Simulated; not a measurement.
**Ag2PdO2: a trial structure relaxed**

Where does Ag2PdO2 go from the start given, structure reported for this formula (Immm, No. 71)?

Program: an electronic-structure code. Level of theory: DFT PBE, scalar-relativistic, plane waves, PAW. These are calculated values, not measurements.

1 further run of the same task is left out (set aside as unsound or not needed).

## Step 1: The starting structure

The structure is orthorhombic, space group Immm (No. 71). Conventional cell: a = 3.008 Å, b = 4.555 Å, c = 9.898 Å, α = 90.00°, β = 90.00°, γ = 90.00°. Ag (site symmetry mm2) is surrounded by 2 O at 2.28 Å. Pd (site symmetry mmm) has 4 O at 2.03 Å as nearest neighbours. O (site symmetry mm2) has 2 Pd at 2.03 Å and 2 Ag at 2.28 Å as nearest neighbours.

As a file:

```xyz
5
Lattice="-1.5040 2.2776 4.9489 1.5040 -2.2776 4.9489 1.5040 2.2776 -4.9489" Properties=species:S:1:pos:R:3 pbc="T T T"
Ag    0.0000    0.0000    3.5392
Ag    0.0000    0.0000    6.3585
Pd    0.0000    0.0000    0.0000
O     0.0000    2.2776    3.5899
O     1.5040    0.0000    1.3590
```

## Step 2: Quick check of gap, pressure and forces

input.yaml

```yaml
crystal:
  lattice:
    - [-1.50402, 2.27762, 4.94885]
    - [1.50402, -2.27762, 4.94885]
    - [1.50402, 2.27762, -4.94885]
  atoms:
    - { symbol: Ag, position: [0.35758, 0.35758, 0.0] }
    - { symbol: Ag, position: [0.64242, 0.64242, 0.0] }
    - { symbol: Pd, position: [0.0, 0.0, 0.0] }
    - { symbol: O, position: [0.8627, 0.3627, 0.5] }
    - { symbol: O, position: [0.1373, 0.6373, 0.5] }
basis:
  ecutwfc: 420
kpoints:
  mp_grid: { grid: [8, 8, 8] }
hamiltonian:
  xc: pbe
scf:
  occupations: { method: gaussian, width: 0.1 }
  lower_state_search: "off"
output:
  forces: true
  stress: true
  eigenvalues: true
```

The run is started by

```sh
$ dft run input.yaml --threads 1 --pin off --max-ram 2560MiB --backend cpu --events-out ev --progress --plain --runs-dir out
```

Log, shortened:

```text
[...]
SCF converged after 7 iterations
Free energy (F): -23284.775104 eV
[...]
E sigma→0 (E₀):  -23284.774296 eV
Entropy (-TS):   -0.001617 eV (-0.323 meV/atom)
Fermi energy:    14.258647 eV
[...]
--- Forces (eV/Å), atoms counted from 1 ---
  atom   1  Ag    -0.00000000    -0.00000000     0.07945211
  atom   2  Ag     0.00000000     0.00000000    -0.07945211
  atom   3  Pd     0.00000000     0.00000000     0.00000000
  atom   4  O      0.00000000     0.00000000    -0.44267878
  atom   5  O     -0.00000000    -0.00000000     0.44267878
[...]
--- Stress (GPa, compression-positive) ---
        6.349606       0.000000      -0.000000
        0.000000       4.430753      -0.000000
       -0.000000      -0.000000       7.109382
  P = ⅓ Tr σ = 5.9632 GPa (59.632 kbar)
--- Band table (eV; the first three rows and the last of 95) ---
[...]
```

It took 12 s on 1 thread of Arm Neoverse V1, shared host; peak memory 0.46 GiB.

Read-out: pressure 6.0 GPa, largest force 0.44 eV/Å, gap on this mesh none (metal). Stress or forces are large, so a loose relaxation on a coarse mesh comes first.

## Step 3: Rough relaxation on the coarse mesh

Edit input.yaml of step 2 so:

```diff
@@ -14,3 +14,3 @@
 kpoints:
-  mp_grid: { grid: [8, 8, 8] }
+  mp_grid: { grid: [6, 6, 6] }
 hamiltonian:
@@ -24 +24,6 @@
   eigenvalues: true
+relax:
+  adjacent_minimum: "off"
+  f_tol: 0.04
+  max_steps: 70
+  cell: { stress_tol: 0.4 }
```

The run is started by

```sh
$ dft run input.yaml --threads 1 --pin off --max-ram 2560MiB --backend cpu --events-out ev --progress --plain --runs-dir out
```

Log:

```text
Warning: RAYON_NUM_THREADS=1 ignored (pool sized by the plan → 1); use --threads N
basis.fft_grid_basis auto: the FFT boxes are laid along the combinations [[1, 0, 1], [0, 1, 1], [0, 0, 1]] of the cell's own vectors, 4.555, 3.008 and 5.652 Å long. The dense box has 32×24×40 points. Along the cell's own vectors, as sized, it would have 40×40×40, 2.08 times as many. Of the 8 symmetry operations that the crystal satisfies within crystal.symmetry.tolerance (time reversal apart; of a slab, those that keep its plane) the dense box along the cell's own vectors carries 8, and the one as laid loses 6 of those. basis.fft_grid_basis: typed keeps the cell's own vectors: state it where this run's energies or levels are differenced outside the engine with another run's, or held beside a run that keeps those vectors.
Engine: dft, aarch64-unknown-linux-gnu
Pseudopotentials: kind: paw
Pseudopotential: Ag, paw, valence charge 19, recommended cutoff 420 eV (normal), Ag.paw
Pseudopotential: Pd, paw, valence charge 18, recommended cutoff 420 eV (normal), Pd.paw
Pseudopotential: O, paw, valence charge 6, recommended cutoff 420 eV (normal), O.paw
Functional definition: PBE
  parameter kappa = 0.804
  parameter beta = 0.06672455060314922
  exchange = pbe_x(kappa = kappa, mu = beta*pi^2/3)
  correlation = pbe_c(beta = beta)
Crystal: 5 atoms, lattice volume = 67.811 Å³
Basis set: ecut = 420 eV, 1323 PW (Γ), FFT grids on a1+a3, a2+a3, a3, exchange–correlation on 64×48×80 points (8 copies of the dense FFT grid, shifted against one another)
Bands: 41, of which v1, the nominal top of the filled ones, is band 34 counted from 1 (33 counted from 0)
Symmetry: 8 space group operations
Space group: Immm (ITA 71), of the structure as read, at distance tolerance 4.1e-5 Å
k-points: 46 of 216
Non-local potential: Ag, projectors of the file, l = 0: 3, l = 1: 2, l = 2: 2, l = 3: 1
Non-local potential: Pd, projectors of the file, l = 0: 2, l = 1: 2, l = 2: 2, l = 3: 1
Non-local potential: O, projectors of the file, l = 0: 2, l = 1: 2, l = 2: 1
PAW form: soft (Blöchl's): semilocal exchange-correlation on the pseudo side does not see the compensation charge
PAW one-centre angular grid: Ag, 590 points (default); XC on 64 Gauss nodes
PAW one-centre angular grid: Pd, 590 points (default); XC on 64 Gauss nodes
PAW one-centre angular grid: O, 110 points (default); XC on 64 Gauss nodes
Initial density: superposition of atomic densities (neutral atoms: chi_scale 0, normalization atom), corrected by the library's trained network
Initial wavefunctions: pseudopotential atomic-orbital guess
Functional: x = pbe(κ = 0.804, μ = 0.2195149727645171), c = pbe(β = 0.06672455060314922)
SCF iter   1: F=—  HF=-23284.778177 eV  |F-HF|=—  |Δ(HF+E_count)|=         —  Δρ=8.06e-3  dr2=3.17e-2  ethr=1.77e-3  ⟨swp⟩=5.5  Hψ=6750  notcnv=0  defer=10
preconditioner: auto → Resta (q_TF=auto, 2.730 Å⁻¹)  ε∞=9.2  [insulator: Δε(μ)=0.189 eV  Ē_g=10.451 eV  σ=0.100 eV  W_gap=0.77  n_scr=20 (ndim 8)  ℏωp=29.9 eV  f_vac=0.000  D(μ)=0.24/eV (n_scr^D=0)  ε∞_Penn≈9.2]
SCF iter   2: F=—  HF=-23284.775557 eV  |F-HF|=—  |Δ(HF+E_count)|=   2.62e-3  Δρ=3.77e-3  dr2=7.55e-3  ethr=4.67e-5  ⟨swp⟩=1.6  Hψ=2494  notcnv=0  defer=12
SCF iter   3: F=—  HF=-23284.774200 eV  |F-HF|=—  |Δ(HF+E_count)|=   1.36e-3  Δρ=5.64e-4  dr2=4.68e-4  ethr=1.11e-5  ⟨swp⟩=1.9  Hψ=2215  notcnv=0  defer=12
SCF iter   4: F=—  HF=-23284.774111 eV  |F-HF|=—  |Δ(HF+E_count)|=   8.88e-5  Δρ=2.22e-4  dr2=3.84e-5  ethr=6.88e-7  ⟨swp⟩=2.1  Hψ=2309  notcnv=0  defer=12
SCF iter   5: F=—  HF=-23284.774102 eV  |F-HF|=—  |Δ(HF+E_count)|=   8.90e-6  Δρ=4.64e-5  dr2=1.29e-6  ethr=5.65e-8  ⟨swp⟩=2.0  Hψ=2650  notcnv=0  defer=12
SCF iter   6: F=—  HF=-23284.774102 eV  |F-HF|=—  |Δ(HF+E_count)|=   1.23e-7  Δρ=1.93e-5  dr2=2.01e-7  ethr=1.90e-9  ⟨swp⟩=2.1  Hψ=3118  notcnv=0  defer=12
SCF iter   7: F=-23284.774102 eV  HF=-23284.774102 eV  |F-HF|=4.33e-9  |Δ(HF+E_count)|=  1.38e-10  Δρ=3.50e-6  dr2=7.16e-9  ethr=1.47e-10  ⟨swp⟩=8.1  Hψ=7096  notcnv=0
SCF 1 converged in 7 iterations: F = -23284.774102 eV  dr2 = 7.16e-9
relax step   1: F+E_penalty+E_count = -23284.77410236 eV  Δ(F+E_penalty+E_count) = +0.000e0 eV  max|allowed force component| = 4.410e-1 eV/Å  Δτ_max = 0.0000 Å  P = +5.992 GPa  Ω = 67.811 Å³  (7 SCF iters, dr2 threshold 1.00e-7 eV, accepted)
Crystal: 5 atoms, lattice volume = 71.414 Å³
Basis set: ecut = 420 eV, 1411 PW (Γ), FFT grids on a1+a3, a2+a3, a3, exchange–correlation on 64×48×80 points (8 copies of the dense FFT grid, shifted against one another)
Initial density: handed on by an earlier stage of this run
Initial wavefunctions: those handed on with the density
iter 1 solved again at ethr=7.91e-5 eV; its pass at ethr=3.10e-3 eV (dr2=5.38e-2 eV) is discarded
SCF iter   1: F=—  HF=-23284.831183 eV  |F-HF|=—  |Δ(HF+E_count)|=         —  Δρ=7.19e-3  dr2=5.44e-2  ethr=7.91e-5  ⟨swp⟩=1.1  Hψ=8134  notcnv=0
preconditioner: auto → Resta (q_TF=auto, 2.706 Å⁻¹)  ε∞=9.3  [insulator: Δε(μ)=0.104 eV  Ē_g=10.097 eV  σ=0.100 eV  W_gap=0.54  n_scr=20 (ndim 8)  ℏωp=29.1 eV  f_vac=0.003  D(μ)=0.33/eV (n_scr^D=0)  ε∞_Penn≈9.3]
SCF iter   2: F=—  HF=-23284.824787 eV  |F-HF|=—  |Δ(HF+E_count)|=   6.40e-3  Δρ=3.56e-3  dr2=1.75e-2  ethr=7.91e-5  ⟨swp⟩=1.0  Hψ=1886  notcnv=0
SCF iter   3: F=—  HF=-23284.821188 eV  |F-HF|=—  |Δ(HF+E_count)|=   3.60e-3  Δρ=7.16e-4  dr2=9.67e-4  ethr=2.57e-5  ⟨swp⟩=1.2  Hψ=1898  notcnv=0
SCF iter   4: F=—  HF=-23284.820987 eV  |F-HF|=—  |Δ(HF+E_count)|=   2.01e-4  Δρ=2.43e-4  dr2=3.88e-5  ethr=1.42e-6  ⟨swp⟩=2.2  Hψ=2747  notcnv=0
SCF iter   5: F=—  HF=-23284.820986 eV  |F-HF|=—  |Δ(HF+E_count)|=   1.25e-6  Δρ=5.93e-5  dr2=2.72e-6  ethr=5.70e-8  ⟨swp⟩=2.7  Hψ=3195  notcnv=0
SCF iter   6: F=-23284.820986 eV  HF=-23284.820986 eV  |F-HF|=1.31e-7  |Δ(HF+E_count)|=   2.18e-7  Δρ=2.25e-5  dr2=2.95e-7  ethr=7.35e-10  ⟨swp⟩=6.0  Hψ=7357  notcnv=0
SCF 2 converged in 6 iterations: F = -23284.820986 eV  dr2 = 2.95e-7
relax step   2: F+E_penalty+E_count = -23284.82098582 eV  Δ(F+E_penalty+E_count) = -4.688e-2 eV  max|allowed force component| = 1.382e-1 eV/Å  Δτ_max = 0.0212 Å  P = -0.244 GPa  Ω = 71.414 Å³  energy of the carried Pulay correction = -9.245e-3 eV  (6 SCF iters, dr2 threshold 5.00e-7 eV, accepted)
Crystal: 5 atoms, lattice volume = 71.087 Å³
Basis set: ecut = 420 eV, 1391 PW (Γ), FFT grids on a1+a3, a2+a3, a3, exchange–correlation on 64×48×80 points (8 copies of the dense FFT grid, shifted against one another)
iter 1 solved again at ethr=2.28e-6 eV; its pass at ethr=3.10e-3 eV (dr2=1.55e-3 eV) is discarded
SCF iter   1: F=—  HF=-23284.824861 eV  |F-HF|=—  |Δ(HF+E_count)|=         —  Δρ=1.41e-3  dr2=1.62e-3  ethr=2.28e-6  ⟨swp⟩=2.6  Hψ=7778  notcnv=0
preconditioner: auto → Resta (q_TF=auto, 2.708 Å⁻¹)  ε∞=9.3  [insulator: Δε(μ)=0.130 eV  Ē_g=10.118 eV  σ=0.100 eV  W_gap=0.64  n_scr=20 (ndim 8)  ℏωp=29.2 eV  f_vac=0.003  D(μ)=0.30/eV (n_scr^D=0)  ε∞_Penn≈9.3]
SCF iter   2: F=—  HF=-23284.824611 eV  |F-HF|=—  |Δ(HF+E_count)|=   2.50e-4  Δρ=6.33e-4  dr2=4.32e-4  ethr=2.28e-6  ⟨swp⟩=1.0  Hψ=1886  notcnv=0
SCF iter   3: F=—  HF=-23284.824521 eV  |F-HF|=—  |Δ(HF+E_count)|=   9.06e-5  Δρ=1.06e-4  dr2=1.84e-5  ethr=6.36e-7  ⟨swp⟩=2.0  Hψ=2535  notcnv=0
SCF iter   4: F=—  HF=-23284.824516 eV  |F-HF|=—  |Δ(HF+E_count)|=   4.52e-6  Δρ=4.81e-5  dr2=1.86e-6  ethr=2.71e-8  ⟨swp⟩=2.0  Hψ=2530  notcnv=0
iter 5 did not close the SCF: its close was put off for the readings that it lacked (scf_convergence_deferred on its scf_iter line)
SCF iter   5: F=-23284.824516 eV  HF=-23284.824516 eV  |F-HF|=1.13e-8  |Δ(HF+E_count)|=   3.88e-7  Δρ=1.58e-5  dr2=1.73e-7  ethr=2.74e-9  ⟨swp⟩=2.0  Hψ=3251  notcnv=0
SCF iter   6: F=-23284.824516 eV  HF=-23284.824516 eV  |F-HF|=1.91e-9  |Δ(HF+E_count)|=   1.82e-8  Δρ=3.97e-6  dr2=1.08e-8  ethr=2.54e-10  ⟨swp⟩=1.9  Hψ=5815  notcnv=0
SCF 3 converged in 6 iterations: F = -23284.824516 eV  dr2 = 1.08e-8
relax step   3: F+E_penalty+E_count = -23284.82451583 eV  Δ(F+E_penalty+E_count) = -3.530e-3 eV  max|allowed force component| = 6.421e-2 eV/Å  Δτ_max = 0.0085 Å  P = -0.010 GPa  Ω = 71.087 Å³  energy of the carried Pulay correction = -8.424e-3 eV  (6 SCF iters, dr2 threshold 5.00e-7 eV, accepted)
Crystal: 5 atoms, lattice volume = 70.999 Å³
Basis set: ecut = 420 eV, 1407 PW (Γ), FFT grids on a1+a3, a2+a3, a3, exchange–correlation on 64×48×80 points (8 copies of the dense FFT grid, shifted against one another)
iter 1 solved again at ethr=1.24e-6 eV; its pass at ethr=3.10e-3 eV (dr2=8.46e-4 eV) is discarded
SCF iter   1: F=—  HF=-23284.825897 eV  |F-HF|=—  |Δ(HF+E_count)|=         —  Δρ=9.89e-4  dr2=6.97e-4  ethr=1.24e-6  ⟨swp⟩=2.0  Hψ=7808  notcnv=0
preconditioner: auto → Resta (q_TF=auto, 2.709 Å⁻¹)  ε∞=9.3  [insulator: Δε(μ)=0.138 eV  Ē_g=10.124 eV  σ=0.100 eV  W_gap=0.67  n_scr=20 (ndim 8)  ℏωp=29.2 eV  f_vac=0.003  D(μ)=0.29/eV (n_scr^D=0)  ε∞_Penn≈9.3]
SCF iter   2: F=—  HF=-23284.825817 eV  |F-HF|=—  |Δ(HF+E_count)|=   8.07e-5  Δρ=4.38e-4  dr2=1.78e-4  ethr=1.03e-6  ⟨swp⟩=1.0  Hψ=1886  notcnv=0
SCF iter   3: F=—  HF=-23284.825766 eV  |F-HF|=—  |Δ(HF+E_count)|=   5.06e-5  Δρ=7.22e-5  dr2=8.54e-6  ethr=2.62e-7  ⟨swp⟩=2.0  Hψ=2438  notcnv=0
SCF iter   4: F=—  HF=-23284.825764 eV  |F-HF|=—  |Δ(HF+E_count)|=   1.95e-6  Δρ=3.24e-5  dr2=6.77e-7  ethr=1.26e-8  ⟨swp⟩=2.0  Hψ=2555  notcnv=0
iter 5 did not close the SCF: its close was put off for the readings that it lacked (scf_convergence_deferred on its scf_iter line)
SCF iter   5: F=-23284.825764 eV  HF=-23284.825764 eV  |F-HF|=4.44e-9  |Δ(HF+E_count)|=   1.56e-7  Δρ=9.11e-6  dr2=5.78e-8  ethr=9.95e-10  ⟨swp⟩=2.0  Hψ=3231  notcnv=0
SCF iter   6: F=-23284.825764 eV  HF=-23284.825764 eV  |F-HF|=4.26e-10  |Δ(HF+E_count)|=   5.49e-9  Δρ=2.53e-6  dr2=3.92e-9  ethr=8.51e-11  ⟨swp⟩=2.0  Hψ=5462  notcnv=0
SCF 4 converged in 6 iterations: F = -23284.825764 eV  dr2 = 3.92e-9
relax step   4: F+E_penalty+E_count = -23284.82576411 eV  Δ(F+E_penalty+E_count) = -1.248e-3 eV  max|allowed force component| = 6.152e-3 eV/Å  Δτ_max = 0.0034 Å  P = -0.030 GPa  Ω = 70.999 Å³  energy of the carried Pulay correction = -8.204e-3 eV  (6 SCF iters, dr2 threshold 5.00e-7 eV, accepted)
Initial wavefunctions: pseudopotential atomic-orbital guess (no wavefunctions were taken with the density)
iter 1 solved again at ethr=2.82e-7 eV; its pass at ethr=3.10e-3 eV (dr2=1.92e-4 eV) is discarded
SCF iter   1: F=—  HF=-23284.835950 eV  |F-HF|=—  |Δ(HF+E_count)|=         —  Δρ=4.59e-4  dr2=1.86e-5  ethr=2.82e-7  ⟨swp⟩=3.0  Hψ=11022  notcnv=0
preconditioner: auto → Resta (q_TF=auto, 2.709 Å⁻¹)  ε∞=9.3  [insulator: Δε(μ)=0.143 eV  Ē_g=10.125 eV  σ=0.100 eV  W_gap=0.68  n_scr=20 (ndim 8)  ℏωp=29.2 eV  f_vac=0.003  D(μ)=0.29/eV (n_scr^D=0)  ε∞_Penn≈9.3]
SCF iter   2: F=—  HF=-23284.836197 eV  |F-HF|=—  |Δ(HF+E_count)|=   2.47e-4  Δρ=2.26e-4  dr2=3.47e-6  ethr=2.74e-8  ⟨swp⟩=2.1  Hψ=2844  notcnv=0
SCF iter   3: F=—  HF=-23284.836287 eV  |F-HF|=—  |Δ(HF+E_count)|=   8.95e-5  Δρ=3.07e-5  dr2=1.50e-7  ethr=5.10e-9  ⟨swp⟩=2.0  Hψ=2899  notcnv=0
SCF iter   4: F=—  HF=-23284.836288 eV  |F-HF|=—  |Δ(HF+E_count)|=   1.03e-6  Δρ=3.38e-6  dr2=5.74e-9  ethr=2.21e-10  ⟨swp⟩=2.1  Hψ=2747  notcnv=0
iter 5 did not close the SCF: its close was put off for the readings that it lacked (scf_convergence_deferred on its scf_iter line)
SCF iter   5: F=-23284.836288 eV  HF=-23284.836288 eV  |F-HF|=3.20e-10  |Δ(HF+E_count)|=   1.11e-9  Δρ=7.81e-7  dr2=4.20e-10  ethr=8.45e-12  ⟨swp⟩=2.3  Hψ=3040  notcnv=0
SCF iter   6: F=-23284.836288 eV  HF=-23284.836288 eV  |F-HF|=2.18e-11  |Δ(HF+E_count)|=  4.95e-10  Δρ=1.50e-7  dr2=3.95e-11  ethr=1.00e-12  ⟨swp⟩=2.0  Hψ=5148  notcnv=0
SCF 5 converged in 6 iterations: F = -23284.836288 eV  dr2 = 3.95e-11
relax step   5: F+E_penalty+E_count = -23284.83628759 eV  Δ(F+E_penalty+E_count) = -1.052e-2 eV  max|allowed force component| = 7.107e-3 eV/Å  Δτ_max = 0.0000 Å  P = +0.172 GPa  Ω = 70.999 Å³  stress off target by 3.47e-1 GPa  SCF on the basis re-selected at this cell (its energy is not comparable with the rows above)  (6 SCF iters)
basis re-selected at this cell: Δ(F+E_penalty+E_count) = -1.052e-2 eV, ΔP = +0.202 GPa vs the last step (what re-selecting the basis moved, of the pressure what is left beyond the Pulay correction that the steps carried, after the strain that the cell walked since its last selection, with what the two solves' SCF thresholds leave and, on support functions, any second-order correction that the steps lacked; it is no measure of the basis error at this ecutwfc). This SCF's stress stands 3.47e-1 GPa from its target on what of the cell is left free (relax.cell.stress_tol is 4.00e-1 GPa) and its largest allowed force component is 7.11e-3 eV/Å (relax.f_tol is 4.00e-2 eV/Å): within both
SCF converged after 6 iterations
Free energy (F): -23284.836288 eV
Harris-Foulkes:  -23284.836288 eV  (|F-HF|=2.18e-11)
Internal energy: -23284.834848 eV  (E = F + TS)
E sigma→0 (E₀):  -23284.835568 eV
Entropy (-TS):   -0.001440 eV (-0.288 meV/atom)
Fermi energy:    13.308758 eV
--- Per-component energies (eV) ---
  E_band       = -794.321151
  E_kinetic    = 1911.222138
  E_local      = -7693.309473  (includes V_loc(G=0)·N_el)
  E_nonlocal   = 479.235610
  E_hartree    = 3299.140027
  E_xc         = -681.062943
  E_vxc        = -863.086485  (∫ρ·V_xc dr)
  E_paw        = -11872.320517  (= ΣΔE_a)
  E_vpaw       = -1226.668491  (= ΣTr[D̂ρ^β])
  E_aug_tail   = 0.005467  (compensation charges beyond the density's cutoff)
  E_ewald      = -8727.745158
  E_smearing   = -0.001440  (= −TS)
  E_closure    = -0.000000  (closes the sum)
  Σ components = -23284.836288   (vs F -23284.836288, Δ=0.00e0)
--- Forces (eV/Å), atoms counted from 1 ---
  atom   1  Ag     0.00000000     0.00000000    -0.00484046
  atom   2  Ag     0.00000000     0.00000000     0.00484046
  atom   3  Pd     0.00000000     0.00000000     0.00000000
  atom   4  O      0.00000000     0.00000000     0.00710666
  atom   5  O      0.00000000     0.00000000    -0.00710666
  max |Σ_I F_I| component: 8.67e-19 eV/Å
--- Stress (GPa, compression-positive) ---
        0.180546       0.000000       0.000000
        0.000000      -0.011081       0.000000
        0.000000       0.000000       0.347316
  P = ⅓ Tr σ = 0.1723 GPa (1.723 kbar)
--- Band table (eV; the first three rows and the last of 46) ---
  k-point 0: bands = ["-77.5916", "-77.5877", "-71.4747", "-41.1209", "-41.1088", "-41.1063", "-41.0816", "-41.0815", "-41.0665", "-37.3951", "-37.3468", "-36.8025", "-5.5379", "-4.7747", "6.6675", "7.4037", "8.1847", "8.6687", "8.6793", "9.0043", "9.1952", "9.8243", "9.9268", "9.9671", "10.0648", "10.3269", "10.4689", "10.4714", "10.5043", "10.8715", "11.2157", "11.4347", "11.5035", "12.4942", "13.2016", "15.0589", "16.7962", "19.0184", "20.0063", "22.0762", "22.9990"]
  k-point 1: bands = ["-77.5908", "-77.5871", "-71.4734", "-41.1210", "-41.1192", "-41.1177", "-41.0811", "-41.0801", "-41.0660", "-37.4165", "-37.3437", "-36.8010", "-5.3528", "-4.8115", "6.9877", "7.3785", "7.9591", "8.1081", "8.6733", "9.1920", "9.2778", "9.3567", "9.7473", "9.7514", "9.9647", "10.2021", "10.3599", "10.3637", "10.7058", "11.3043", "11.4684", "11.8548", "12.0355", "12.4356", "14.1185", "14.6732", "17.3452", "18.3645", "20.6818", "21.5876", "23.1332"]
  k-point 2: bands = ["-77.5894", "-77.5858", "-71.4709", "-41.1446", "-41.1405", "-41.1163", "-41.0804", "-41.0772", "-41.0652", "-37.4591", "-37.3374", "-36.7978", "-4.9633", "-4.8868", "7.0638", "7.4403", "7.4455", "7.8333", "7.8506", "8.7974", "9.3592", "9.4631", "9.6223", "10.0443", "10.2987", "10.3158", "10.4323", "10.6832", "11.0250", "11.3784", "11.7422", "12.1324", "12.5143", "12.7317", "14.5975", "15.1930", "18.4045", "19.3551", "20.0487", "20.9470", "21.6332"]
  k-point 45: bands = ["-77.5912", "-77.5881", "-71.4747", "-41.1167", "-41.1103", "-41.1048", "-41.0861", "-41.0769", "-41.0707", "-37.3951", "-37.3469", "-36.8025", "-5.4167", "-4.9107", "6.9165", "7.4234", "8.4529", "8.6289", "8.6845", "8.8566", "9.2914", "9.2932", "9.6942", "9.9303", "10.0944", "10.3087", "10.4144", "10.5852", "10.6858", "10.7207", "10.7475", "11.5296", "11.5332", "12.5005", "14.6828", "15.0412", "15.1107", "19.5710", "19.9564", "23.9218", "24.0434"]
--- Relaxed structure (4 steps of the walk, 4 accepted, 1 SCFs on fresh bases) ---
  F+E_penalty+E_count = -23284.83628759 eV   max|allowed force component| = 7.107e-3 eV/Å   (the final SCF, on the basis selected at the relaxed cell)
  cell:  # Å, volume = 70.9991 Å³
    - [-1.5198798639515254, 2.2923156771464384, 5.09459220102056]
    - [1.5198798639515254, -2.2923156771464384, 5.09459220102056]
    - [1.5198798639515254, 2.2923156771464384, -5.09459220102056]
  atoms:
    - { symbol: Ag, position: [0.3599560813612499, 0.3599560813612499, -3.0361214320696705e-18] }
    - { symbol: Ag, position: [0.6400439186387503, 0.6400439186387503, -4.192868650820875e-18] }
    - { symbol: Pd, position: [7.010612469469926e-20, 7.010612469469861e-20, -2.3997678209025758e-34] }
    - { symbol: O, position: [0.8636423577178386, 0.3636423577178386, 0.5] }
    - { symbol: O, position: [0.13635764228216132, 0.6363576422821613, 0.49999999999999994] }
```

Wall time 33 s (1 thread of Arm Neoverse V1, shared host); peak memory 0.41 GiB.

Relaxation path:

```csv
step,E - E(step 1) (eV/cell),largest force component (eV/Å),pressure (GPa),volume (Å³)
1,0.0000,0.4410,5.99,67.81
2,-0.0469,0.1382,-0.24,71.41
3,-0.0504,0.0642,-0.01,71.09
4,-0.0517,0.0062,-0.03,71.00
5,-0.0622,0.0071,0.17,71.00
```

Step 1 is the start. Step 5 repeats the geometry before it on a plane-wave basis chosen anew for that cell, so its energy need not be comparable with the rows above.

Lengths and angles in the start's conventional setting:

|  | before | after | change |
| --- | --- | --- | --- |
| a (Å) | 3.008 | 3.040 | +1.1 % |
| b (Å) | 4.555 | 4.585 | +0.6 % |
| c (Å) | 9.898 | 10.189 | +2.9 % |
| volume (Å³/atom) | 13.56 | 14.20 | +4.7 % |
| shortest distance (Å) | 2.027 | 2.059 | +1.6 % |
| space group (0.01 Å) | Immm | Immm | same |

Forces and stress were held to the start's 8 operations: a distortion of lower symmetry was not tested.

(Part 1 of 2 ends here.)
